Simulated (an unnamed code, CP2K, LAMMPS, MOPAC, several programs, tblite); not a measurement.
Energy against volume for SiGe (P6_3mc) from a database structure, at fixed shape and fractional coordinates, computed by several methods (PBE and r2SCAN, where shown, with plane waves in the unnamed code); the cell shown is that of r2SCAN. With free coordinates or axes held, a curve is too stiff, and on another method's shape its minimum isn't the method's own volume. Space group P6_3mc (No. 186), hexagonal; a = 3.905 Å, c = 6.451 Å in the conventional setting, 21.30 Å³ an atom. Si is surrounded by 4 Ge at 2.40–2.41 Å; Ge is surrounded by 4 Si at 2.40–2.41 Å. The values are computed, spin-unpolarised, and not measurements. Energies count from each curve's lowest point; fits are third-order Birch-Murnaghan.

```
Si Ge
1.0
     3.90542    0.00000    0.00000
    -1.95271    3.38219    0.00000
     0.00000    0.00000    6.45057
Si Ge
2 2
Direct
  0.66667 0.33333 0.87452
  0.33333 0.66667 0.37452
  0.66667 0.33333 0.50048
  0.33333 0.66667 0.00048
```

r2SCAN, on the shape of its own relaxed cell:

| V (Å³/atom) | E (meV/atom) |
| --- | --- |
| 20.023 | 22.76 |
| 20.662 | 5.40 |
| 21.301 | 0.00 |
| 21.940 | 4.75 |
| 22.579 | 18.10 |

V₀ = 21.30 Å³ an atom and B₀ = 85 GPa.

Q: PM7 (MOPAC), on the shape of the cell shown, as a cluster of 72 atoms at the zone centre, gives
```tsv
V (Å³/atom)	E (meV/atom)
18.745	48.07
20.023	0.00
21.301	47.73
22.579	165.66
23.857	335.20
```
What equilibrium volume and bulk modulus follow?

A: V₀ = 19.96 Å³ an atom and B₀ = 189 GPa.

Q: GFN1-xTB (tblite), on the shape of the cell shown, as a cluster of 72 atoms at the zone centre, gives
```tsv
V (Å³/atom)	E (meV/atom)
18.745	358.10
20.023	167.76
21.301	58.62
22.579	8.44
23.857	0.00
```
What equilibrium volume and bulk modulus follow?

A: V₀ = 23.51 Å³ an atom and B₀ = 76 GPa. The lowest point lies at an end of the range, so the fit is barely bracketed.

PBE/SZV (CP2K), on the shape of the cell shown:
```tsv
V (Å³/atom)	E (meV/atom)
18.745	176.54
20.023	57.90
21.301	4.83
22.579	0.00
23.857	30.64
```
V₀ = 22.08 Å³ an atom and B₀ = 86 GPa.

Q: SiCGe.tersoff (LAMMPS), on the shape of its own relaxed cell, gives
```
V (Å³/atom)  E (meV/atom)
     19.996         23.01
     20.634          5.44
     21.272          0.00
     21.910          4.89
     22.548         18.58
```
What equilibrium volume and bulk modulus follow?

A: V₀ = 21.27 Å³ an atom and B₀ = 86 GPa.

Wall times: r2SCAN single point in the unnamed code (5 runs, 4 atoms), 4.9 to 5.6 s each on 2 threads. They ran on Arm Neoverse V1. The hosts were shared, so the times are rough. The unnamed code was a development build.
